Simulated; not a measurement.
## ZrNbN2: the effect of target pressure

The system is ZrNbN2.

```
Nb Zr N
1.0
     1.61160    0.93046    5.17270
    -1.61160    0.93046    5.17270
     0.00000   -1.86092    5.17270
Nb Zr N
1 1 2
Direct
  0.00000 0.00000 0.00000
  0.50000 0.50000 0.50000
  0.25078 0.25078 0.25078
  0.74922 0.74922 0.74922
```

The cell comes from a database or a generator and needn't be the stable form of this composition.

Alike in all runs:

- Program: an electronic-structure code
- Task: relaxation of cell and atoms
- Functional: PBEsol
- Potentials or basis: built-in PAW
- Cutoff: 420 eV (not typed: the program's choice for these potentials)
- k mesh: 10 × 10 × 10
- Occupations: fermi-dirac, width 0.05 eV
- Spin: no spin polarisation

Each run relaxes the cell or the atoms first.

```csv
target pressure,relaxed volume (Å³/atom)
0 GPa,11.11
2 GPa,11.03
5 GPa,10.93
10 GPa,10.77
20 GPa,?
30 GPa,10.22
```

Q: What does the run with target pressure 20 GPa give?

A: Relaxed volume 10.47 Å³/atom.

Worked out: In Murnaghan's law V^(-B') rises as a straight line in P. The other rows fit best with B' = 3.9, V0 = 11.11 Å³/atom and B0 = 306 GPa, which gives 10.48 Å³/atom at 20 GPa, against the run's 10.47.

Caveats: the plane-wave basis is chosen anew once the cell has moved, so the energies of steps on either side of that aren't comparable; the PAW data sets come from PBE, with cores solved anew for the run's functional, which leaves a small shift of forces and pressure.

Run times: 6 timed runs behind this (PBEsol cell relaxation; inputs of 4 atoms) took 26 to 34 s of wall time each (median 32 s), on 2 threads of Arm Neoverse V2. Launch command: `dft run input.yaml --threads 2 --pin off --max-ram 5632MiB --backend cpu --events-out ev --progress --plain --runs-dir out`. The hosts were shared with other jobs. The program was a development build.
